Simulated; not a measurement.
# K2H4Pt: structure types compared, part 4 of 4

Which of 2 starting structures gives the lowest energy for K2H4Pt? Each is relaxed alike.

DFT PBEsol, scalar-relativistic, plane waves, PAW.

### 7 Relaxing cell and atoms (candidate B)

input.yaml reads:

```yaml
crystal:
  lattice:
    - [-2.87456018, 2.87456018, 3.86118883]
    - [2.87456018, -2.87456018, 3.86118883]
    - [2.87456018, 2.87456018, -3.86118883]
  atoms:
    - { symbol: K, position: [0.25, 0.75, 0.5] }
    - { symbol: K, position: [0.75, 0.25, 0.5] }
    - { symbol: H, position: [0.20278805, 0.79721195, 0.0] }
    - { symbol: H, position: [0.20278805, 0.20278805, 0.4055761] }
    - { symbol: H, position: [0.79721195, 0.20278805, 0.0] }
    - { symbol: H, position: [0.79721195, 0.79721195, 0.5944239] }
    - { symbol: Pt, position: [0.0, 0.0, 0.0] }
basis:
  ecutwfc: 420
kpoints:
  mp_grid: { grid: [6, 6, 6] }
hamiltonian:
  xc: pbesol
scf:
  occupations: { method: gaussian, width: 0.02 }
output:
  forces: true
  stress: true
  eigenvalues: true
relax:
  adjacent_minimum: "off"
  f_tol: 0.01
  max_steps: 80
  cell: { stress_tol: 0.05 }
```

The run is started by

```bash
$ dft run input.yaml --threads 1 --pin off --max-ram 2560MiB --backend cpu --events-out ev --progress --plain --runs-dir out
```

Log:

```text
Warning: RAYON_NUM_THREADS=1 ignored (pool sized by the plan → 1); use --threads N
Engine: dft, aarch64-unknown-linux-gnu
Pseudopotentials: kind: paw
Pseudopotential: K, paw, valence charge 9, recommended cutoff 420 eV (normal), K.paw
Pseudopotential: H, paw, valence charge 1, recommended cutoff 420 eV (normal), H.paw
Pseudopotential: Pt, paw, valence charge 18, recommended cutoff 420 eV (normal), Pt.paw
Functional definition: PBEsol
  exchange = pbesol_x
  correlation = pbesol_c
Crystal: 7 atoms, lattice volume = 127.621 Å³
Basis set: ecut = 420 eV, 2557 PW (Γ), exchange–correlation on 80×80×80 points (8 copies of the dense FFT grid, shifted against one another)
Bands: 27, of which v1, the nominal top of the filled ones, is band 20 counted from 1 (19 counted from 0)
Symmetry: 16 space group operations
Space group: I4/mmm (ITA 139), of the structure as read, at distance tolerance 5.0e-5 Å
k-points: 30 of 216
Non-local potential: K, projectors of the file, l = 0: 3, l = 1: 2, l = 2: 2
Non-local potential: H, projectors of the file, l = 0: 2, l = 1: 1
Non-local potential: Pt, projectors of the file, l = 0: 3, l = 1: 2, l = 2: 2, l = 3: 1
PAW form: soft (Blöchl's): semilocal exchange-correlation on the pseudo side does not see the compensation charge
PAW frozen core: K, regenerated for the run's functional, and the local potential with it (the file was generated under x = pbe(κ = 0.804, μ = 0.2195149727645171), c = pbe(β = 0.06672455060314922))
PAW frozen core: Pt, regenerated for the run's functional, and the local potential with it (the file was generated under x = pbe(κ = 0.804, μ = 0.2195149727645171), c = pbe(β = 0.06672455060314922))
PAW one-centre angular grid: K, 110 points (default); XC on 64 Gauss nodes
PAW one-centre angular grid: H, 110 points (default); XC on 64 Gauss nodes
PAW one-centre angular grid: Pt, 590 points (default); XC on 64 Gauss nodes
Initial density: superposition of atomic densities (neutral atoms: chi_scale 0, normalization atom), corrected by the library's trained network
Initial wavefunctions: pseudopotential atomic-orbital guess
Functional: x = pbesol(κ = 0.804, μ = 0.12345679012345678), c = pbesol(β = 0.046)
SCF iter   1: F=—  HF=-15481.267987 eV  |F-HF|=—  |Δ(HF+E_count)|=         —  Δρ=5.05e-3  dr2=2.23e-2  ethr=1.77e-3  ⟨swp⟩=6.8  Hψ=3947  notcnv=0
preconditioner: auto → Resta (q_TF=auto, 2.249 Å⁻¹)  ε∞=3.0  [insulator: Δε(μ)=2.579 eV  Ē_g=12.359 eV  σ=0.020 eV  W_gap=1.00  n_scr=26 (ndim 8)  ℏωp=17.4 eV  f_vac=0.167  D(μ)=0.00/eV (n_scr^D=0)  ε∞_Penn≈3.0]
SCF iter   2: F=—  HF=-15481.262879 eV  |F-HF|=—  |Δ(HF+E_count)|=   5.11e-3  Δρ=2.27e-3  dr2=5.20e-3  ethr=5.58e-5  ⟨swp⟩=2.0  Hψ=1411  notcnv=0  defer=65
SCF iter   3: F=—  HF=-15481.261767 eV  |F-HF|=—  |Δ(HF+E_count)|=   1.11e-3  Δρ=6.57e-4  dr2=7.54e-4  ethr=1.30e-5  ⟨swp⟩=2.0  Hψ=1130  notcnv=0  defer=65
SCF iter   4: F=—  HF=-15481.261647 eV  |F-HF|=—  |Δ(HF+E_count)|=   1.20e-4  Δρ=1.77e-4  dr2=3.71e-5  ethr=1.89e-6  ⟨swp⟩=2.0  Hψ=985  notcnv=0  defer=65
SCF iter   5: F=—  HF=-15481.261708 eV  |F-HF|=—  |Δ(HF+E_count)|=   6.10e-5  Δρ=5.10e-5  dr2=5.01e-6  ethr=9.26e-8  ⟨swp⟩=2.0  Hψ=1067  notcnv=0  defer=65
SCF iter   6: F=—  HF=-15481.261713 eV  |F-HF|=—  |Δ(HF+E_count)|=   5.02e-6  Δρ=1.04e-5  dr2=2.60e-7  ethr=1.25e-8  ⟨swp⟩=2.0  Hψ=985  notcnv=0  defer=65
SCF iter   7: F=-15481.261714 eV  HF=-15481.261714 eV  |F-HF|=3.90e-8  |Δ(HF+E_count)|=   7.61e-7  Δρ=3.54e-6  dr2=2.62e-8  ethr=2.50e-10  ⟨swp⟩=9.8  Hψ=4111  notcnv=0
SCF 1 converged in 7 iterations: F = -15481.261714 eV  dr2 = 2.62e-8
relax step   1: F+E_penalty+E_count = -15481.26171424 eV  Δ(F+E_penalty+E_count) = +0.000e0 eV  max|allowed force component| = 3.543e-2 eV/Å  Δτ_max = 0.0000 Å  P = -0.213 GPa  Ω = 127.621 Å³  (7 SCF iters, dr2 threshold 1.00e-7 eV, accepted)
Crystal: 7 atoms, lattice volume = 125.368 Å³
Basis set: ecut = 420 eV, 2469 PW (Γ), exchange–correlation on 80×80×80 points (8 copies of the dense FFT grid, shifted against one another)
Initial density: handed on by an earlier stage of this run
Initial wavefunctions: those handed on with the density
iter 1 solved again at ethr=3.20e-5 eV; its pass at ethr=3.10e-3 eV (dr2=1.28e-2 eV) is discarded
SCF iter   1: F=—  HF=-15481.268550 eV  |F-HF|=—  |Δ(HF+E_count)|=         —  Δρ=2.46e-3  dr2=1.27e-2  ethr=3.20e-5  ⟨swp⟩=2.0  Hψ=4267  notcnv=0
preconditioner: auto → Resta (q_TF=auto, 2.255 Å⁻¹)  ε∞=3.0  [insulator: Δε(μ)=2.533 eV  Ē_g=12.367 eV  σ=0.020 eV  W_gap=1.00  n_scr=18 (ndim 8)  ℏωp=17.5 eV  f_vac=0.149  D(μ)=0.00/eV (n_scr^D=0)  ε∞_Penn≈3.0]
SCF iter   2: F=—  HF=-15481.265972 eV  |F-HF|=—  |Δ(HF+E_count)|=   2.58e-3  Δρ=1.11e-3  dr2=1.21e-3  ethr=3.17e-5  ⟨swp⟩=2.1  Hψ=1263  notcnv=0
SCF iter   3: F=—  HF=-15481.265733 eV  |F-HF|=—  |Δ(HF+E_count)|=   2.39e-4  Δρ=4.62e-4  dr2=1.80e-4  ethr=3.03e-6  ⟨swp⟩=2.0  Hψ=1031  notcnv=0
SCF iter   4: F=—  HF=-15481.265713 eV  |F-HF|=—  |Δ(HF+E_count)|=   2.06e-5  Δρ=6.16e-5  dr2=7.75e-6  ethr=4.50e-7  ⟨swp⟩=2.0  Hψ=1037  notcnv=0
SCF iter   5: F=—  HF=-15481.265722 eV  |F-HF|=—  |Δ(HF+E_count)|=   9.57e-6  Δρ=1.30e-5  dr2=6.13e-7  ethr=1.94e-8  ⟨swp⟩=2.0  Hψ=1029  notcnv=0
SCF iter   6: F=-15481.265724 eV  HF=-15481.265723 eV  |F-HF|=6.97e-8  |Δ(HF+E_count)|=   1.32e-6  Δρ=3.81e-6  dr2=2.78e-8  ethr=7.78e-10  ⟨swp⟩=6.9  Hψ=3712  notcnv=0
SCF 2 converged in 6 iterations: F = -15481.265724 eV  dr2 = 2.78e-8
relax step   2: F+E_penalty+E_count = -15481.26572356 eV  Δ(F+E_penalty+E_count) = -4.009e-3 eV  max|allowed force component| = 1.087e-2 eV/Å  Δτ_max = 0.0139 Å  P = -0.089 GPa  Ω = 125.368 Å³  energy of the carried Pulay correction = +9.262e-4 eV  (6 SCF iters, dr2 threshold 3.11e-7 eV, accepted)
Crystal: 7 atoms, lattice volume = 124.995 Å³
iter 1 solved again at ethr=6.29e-7 eV; its pass at ethr=3.10e-3 eV (dr2=2.51e-4 eV) is discarded
SCF iter   1: F=—  HF=-15481.266048 eV  |F-HF|=—  |Δ(HF+E_count)|=         —  Δρ=3.86e-4  dr2=2.85e-4  ethr=6.29e-7  ⟨swp⟩=2.0  Hψ=4175  notcnv=0
preconditioner: auto → Resta (q_TF=auto, 2.256 Å⁻¹)  ε∞=3.0  [insulator: Δε(μ)=2.590 eV  Ē_g=12.395 eV  σ=0.020 eV  W_gap=1.00  n_scr=18 (ndim 8)  ℏωp=17.6 eV  f_vac=0.150  D(μ)=0.00/eV (n_scr^D=0)  ε∞_Penn≈3.0]
SCF iter   2: F=—  HF=-15481.265995 eV  |F-HF|=—  |Δ(HF+E_count)|=   5.30e-5  Δρ=1.80e-4  dr2=3.40e-5  ethr=6.29e-7  ⟨swp⟩=2.0  Hψ=1050  notcnv=0
SCF iter   3: F=—  HF=-15481.265982 eV  |F-HF|=—  |Δ(HF+E_count)|=   1.28e-5  Δρ=7.31e-5  dr2=4.89e-6  ethr=8.49e-8  ⟨swp⟩=2.0  Hψ=1380  notcnv=0
SCF iter   4: F=—  HF=-15481.265983 eV  |F-HF|=—  |Δ(HF+E_count)|=   1.12e-7  Δρ=1.25e-5  dr2=3.62e-7  ethr=1.22e-8  ⟨swp⟩=2.0  Hψ=1047  notcnv=0
SCF iter   5: F=-15481.265983 eV  HF=-15481.265983 eV  |F-HF|=3.35e-8  |Δ(HF+E_count)|=   4.86e-7  Δρ=4.03e-6  dr2=2.30e-8  ethr=9.47e-11  ⟨swp⟩=3.1  Hψ=3171  notcnv=0
SCF 3 converged in 5 iterations: F = -15481.265983 eV  dr2 = 2.30e-8
relax step   3: F+E_penalty+E_count = -15481.26598306 eV  Δ(F+E_penalty+E_count) = -2.595e-4 eV  max|allowed force component| = 5.212e-4 eV/Å  Δτ_max = 0.0013 Å  P = -0.001 GPa  Ω = 124.995 Å³  energy of the carried Pulay correction = +1.081e-3 eV  (5 SCF iters, dr2 threshold 3.79e-8 eV, accepted)
Initial wavefunctions: pseudopotential atomic-orbital guess (no wavefunctions were taken with the density)
iter 1 solved again at ethr=7.44e-8 eV; its pass at ethr=3.10e-3 eV (dr2=2.98e-5 eV) is discarded
SCF iter   1: F=—  HF=-15481.264948 eV  |F-HF|=—  |Δ(HF+E_count)|=         —  Δρ=4.09e-5  dr2=2.51e-7  ethr=7.44e-8  ⟨swp⟩=3.5  Hψ=6188  notcnv=0
preconditioner: auto → Resta (q_TF=auto, 2.256 Å⁻¹)  ε∞=3.0  [insulator: Δε(μ)=2.600 eV  Ē_g=12.398 eV  σ=0.020 eV  W_gap=1.00  n_scr=18 (ndim 8)  ℏωp=17.6 eV  f_vac=0.151  D(μ)=0.00/eV (n_scr^D=0)  ε∞_Penn≈3.0]
SCF iter   2: F=—  HF=-15481.264950 eV  |F-HF|=—  |Δ(HF+E_count)|=   2.09e-6  Δρ=2.10e-5  dr2=6.81e-8  ethr=6.27e-10  ⟨swp⟩=2.0  Hψ=1031  notcnv=0
SCF iter   3: F=—  HF=-15481.264950 eV  |F-HF|=—  |Δ(HF+E_count)|=   3.23e-7  Δρ=8.85e-7  dr2=2.30e-9  ethr=1.70e-10  ⟨swp⟩=2.0  Hψ=1062  notcnv=0
SCF iter   4: F=—  HF=-15481.264950 eV  |F-HF|=—  |Δ(HF+E_count)|=   3.59e-9  Δρ=6.72e-7  dr2=1.02e-9  ethr=5.76e-12  ⟨swp⟩=2.0  Hψ=1050  notcnv=0
SCF iter   5: F=—  HF=-15481.264950 eV  |F-HF|=—  |Δ(HF+E_count)|=   1.41e-9  Δρ=3.31e-7  dr2=2.32e-10  ethr=2.55e-12  ⟨swp⟩=2.0  Hψ=1050  notcnv=0
SCF iter   6: F=-15481.264950 eV  HF=-15481.264950 eV  |F-HF|=2.18e-11  |Δ(HF+E_count)|=  3.06e-10  Δρ=1.03e-7  dr2=2.31e-11  ethr=1.00e-12  ⟨swp⟩=4.9  Hψ=2508  notcnv=0
SCF 4 converged in 6 iterations: F = -15481.264950 eV  dr2 = 2.31e-11
relax step   4: F+E_penalty+E_count = -15481.26495047 eV  Δ(F+E_penalty+E_count) = +1.033e-3 eV  max|allowed force component| = 3.991e-4 eV/Å  Δτ_max = 0.0000 Å  P = -0.006 GPa  Ω = 124.995 Å³  stress off target by 1.41e-2 GPa  SCF on the basis re-selected at this cell (its energy is not comparable with the rows above)  (6 SCF iters)
basis re-selected at this cell: Δ(F+E_penalty+E_count) = +1.033e-3 eV, ΔP = -0.005 GPa vs the last step (what re-selecting the basis moved, of the pressure what is left beyond the Pulay correction that the steps carried, after the strain that the cell walked since its last selection, with what the two solves' SCF thresholds leave and, on support functions, any second-order correction that the steps lacked; it is no measure of the basis error at this ecutwfc). This SCF's stress stands 1.41e-2 GPa from its target on what of the cell is left free (relax.cell.stress_tol is 5.00e-2 GPa) and its largest allowed force component is 3.99e-4 eV/Å (relax.f_tol is 1.00e-2 eV/Å): within both
SCF converged after 6 iterations
Free energy (F): -15481.264950 eV
Harris-Foulkes:  -15481.264950 eV  (|F-HF|=2.18e-11)
Internal energy: -15481.264950 eV  (E = F + TS)
E sigma→0 (E₀):  -15481.264950 eV
Fermi energy:    3.904887 eV
--- Per-component energies (eV) ---
  E_band       = -667.767106
  E_kinetic    = 1200.852816
  E_local      = -4592.444219  (includes V_loc(G=0)·N_el)
  E_nonlocal   = 233.550572
  E_hartree    = 1759.736732
  E_xc         = -563.338729
  E_vxc        = -676.611014  (∫ρ·V_xc dr)
  E_paw        = -10841.625816  (= ΣΔE_a)
  E_vpaw       = -352.583806  (= ΣTr[D̂ρ^β])
  E_aug_tail   = -0.004663  (compensation charges beyond the density's cutoff)
  E_ewald      = -2678.494396
  E_core_change = 0.502752  (= ΣΔE_core)
  E_smearing   = -0.000000  (= −TS)
  E_closure    = -0.000000  (closes the sum)
  Σ components = -15481.264950   (vs F -15481.264950, Δ=0.00e0)
--- Forces (eV/Å), atoms counted from 1 ---
  atom   1  K     -0.00000000     0.00000000     0.00000000
  atom   2  K      0.00000000    -0.00000000     0.00000000
  atom   3  H      0.00039915    -0.00039915    -0.00000000
  atom   4  H     -0.00039915    -0.00039915     0.00000000
  atom   5  H     -0.00039915     0.00039915    -0.00000000
  atom   6  H      0.00039915     0.00039915     0.00000000
  atom   7  Pt     0.00000000    -0.00000000    -0.00000000
  max |Σ_I F_I| component: 8.13e-19 eV/Å
--- Stress (GPa, compression-positive) ---
       -0.014066       0.000000       0.000000
        0.000000      -0.014066      -0.000000
        0.000000       0.000000       0.010587
  P = ⅓ Tr σ = -0.0058 GPa (-0.058 kbar)
--- Band table (eV; the first three rows and the last of 30) ---
  k-point 0: bands = ["-93.4205", "-47.8065", "-47.8065", "-47.2398", "-25.6193", "-25.5786", "-9.2867", "-9.2616", "-9.2616", "-9.1406", "-9.1406", "-9.0633", "-2.4170", "-1.4707", "1.8246", "1.8246", "1.8533", "2.2576", "2.2576", "2.2611", "7.2802", "7.8648", "8.0647", "9.3873", "11.4083", "11.4676", "11.4676"]
  k-point 1: bands = ["-93.4205", "-47.8065", "-47.8065", "-47.2398", "-25.6164", "-25.5811", "-9.2960", "-9.2660", "-9.2209", "-9.1976", "-9.1373", "-9.0598", "-2.2831", "-1.4799", "1.5650", "1.8439", "1.8922", "2.2239", "2.2628", "2.4306", "7.3010", "7.6344", "8.5024", "9.3143", "10.6108", "11.1101", "11.3695"]
  k-point 2: bands = ["-93.4205", "-47.8064", "-47.8064", "-47.2398", "-25.6106", "-25.5862", "-9.3143", "-9.3079", "-9.2748", "-9.1382", "-9.1305", "-9.0527", "-2.0053", "-1.5026", "1.2938", "1.8505", "2.0030", "2.1513", "2.2736", "2.5629", "6.6780", "7.3239", "9.3151", "9.4799", "10.1243", "10.6366", "11.0227"]
  k-point 29: bands = ["-93.4205", "-47.8065", "-47.8065", "-47.2398", "-25.5990", "-25.5971", "-9.3959", "-9.3136", "-9.3136", "-9.1140", "-9.1140", "-9.0305", "-1.8425", "-1.3778", "1.7034", "1.9943", "1.9943", "2.2832", "2.2832", "2.5598", "5.2050", "6.7482", "8.6816", "9.4240", "9.5442", "10.0370", "10.0370"]
--- Relaxed structure (3 steps of the walk, 3 accepted, 1 SCFs on fresh bases) ---
  F+E_penalty+E_count = -15481.26495047 eV   max|allowed force component| = 3.991e-4 eV/Å   (the final SCF, on the basis selected at the relaxed cell)
  cell:  # Å, volume = 124.9945 Å³
    - [-2.8528318914504793, 2.8528318914504793, 3.839534758809634]
    - [2.8528318914504793, -2.8528318914504793, 3.839534758809634]
    - [2.8528318914504793, 2.8528318914504793, -3.839534758809634]
  atoms:
    - { symbol: K, position: [0.24999999999999994, 0.7500000000000001, 0.5000000000000001] }
    - { symbol: K, position: [0.7500000000000001, 0.24999999999999994, 0.5000000000000001] }
    - { symbol: H, position: [0.20465997522002588, 0.795340024779974, 0.0] }
    - { symbol: H, position: [0.20465997522002596, 0.20465997522002596, 0.4093199504400519] }
    - { symbol: H, position: [0.795340024779974, 0.20465997522002588, 0.0] }
    - { symbol: H, position: [0.795340024779974, 0.795340024779974, 0.590680049559948] }
    - { symbol: Pt, position: [8.621062837698465e-20, -4.041123205171153e-20, 4.579939632527312e-20] }
```

Run time: 26 s. Hardware: 1 thread of Arm Neoverse V1, shared host; peak memory 0.42 GiB.

Step by step:

```
step  energy from step 1 (eV/cell)  largest force component (eV/Å)  pressure (GPa)  volume (Å³)
   1                        0.0000                          0.0354           -0.21       127.62
   2                       -0.0040                          0.0109           -0.09       125.37
   3                       -0.0043                          0.0005            0.00       124.99
   4                       -0.0032                          0.0004           -0.01       124.99
```

Step 1 is the start. Step 4 repeats the geometry before it on a plane-wave basis chosen anew for that cell, so its energy need not be comparable with the rows above.

Lengths and angles in the start's conventional setting:

|  | before | after | change |
| --- | --- | --- | --- |
| a (Å) | 5.749 | 5.706 | -0.8 % |
| b (Å) | 5.749 | 5.706 | -0.8 % |
| c (Å) | 7.722 | 7.679 | -0.6 % |
| volume (Å³/atom) | 18.23 | 17.86 | -2.1 % |
| shortest distance (Å) | 1.649 | 1.651 | +0.2 % |
| space group (0.01 Å) | I4/mmm | I4/mmm | same |

Forces and stress were held to the start's 16 operations: a distortion of lower symmetry was not tested.

### 8 What came out

What follows sums up all 4 parts.

Formation energies count from the elements, computed with the same settings in runs not shown here.

| candidate | start | space group at the end | atoms | volume (Å³/atom) | energy above the lowest (meV/atom) | gap on the mesh (eV) | formation energy (eV/atom) |
| --- | --- | --- | --- | --- | --- | --- | --- |
| A | structure reported for this formula (P4_2/mnm, No. 136) | P4_2/mnm | 14 | 17.71 | 0.0 | 3.35 | -0.423 |
| B | structure listed in a database for this formula (I4/mmm, No. 139) | I4/mmm | 7 | 17.86 | 1.2 | 2.60 | -0.421 |

In words: A and B end within 1.2 meV/atom of each other, too close to rank at this accuracy. The ranking holds among these candidates alone. With -0.42 eV/atom the lowest lies under the elements, which doesn't yet make it stable against other compounds of them. These runs have no spin-orbit coupling; with Pt it would split and shift bands.

These are semilocal Kohn-Sham gaps, which aren't the measured quantity. Such gaps usually fall short of the measured ones.
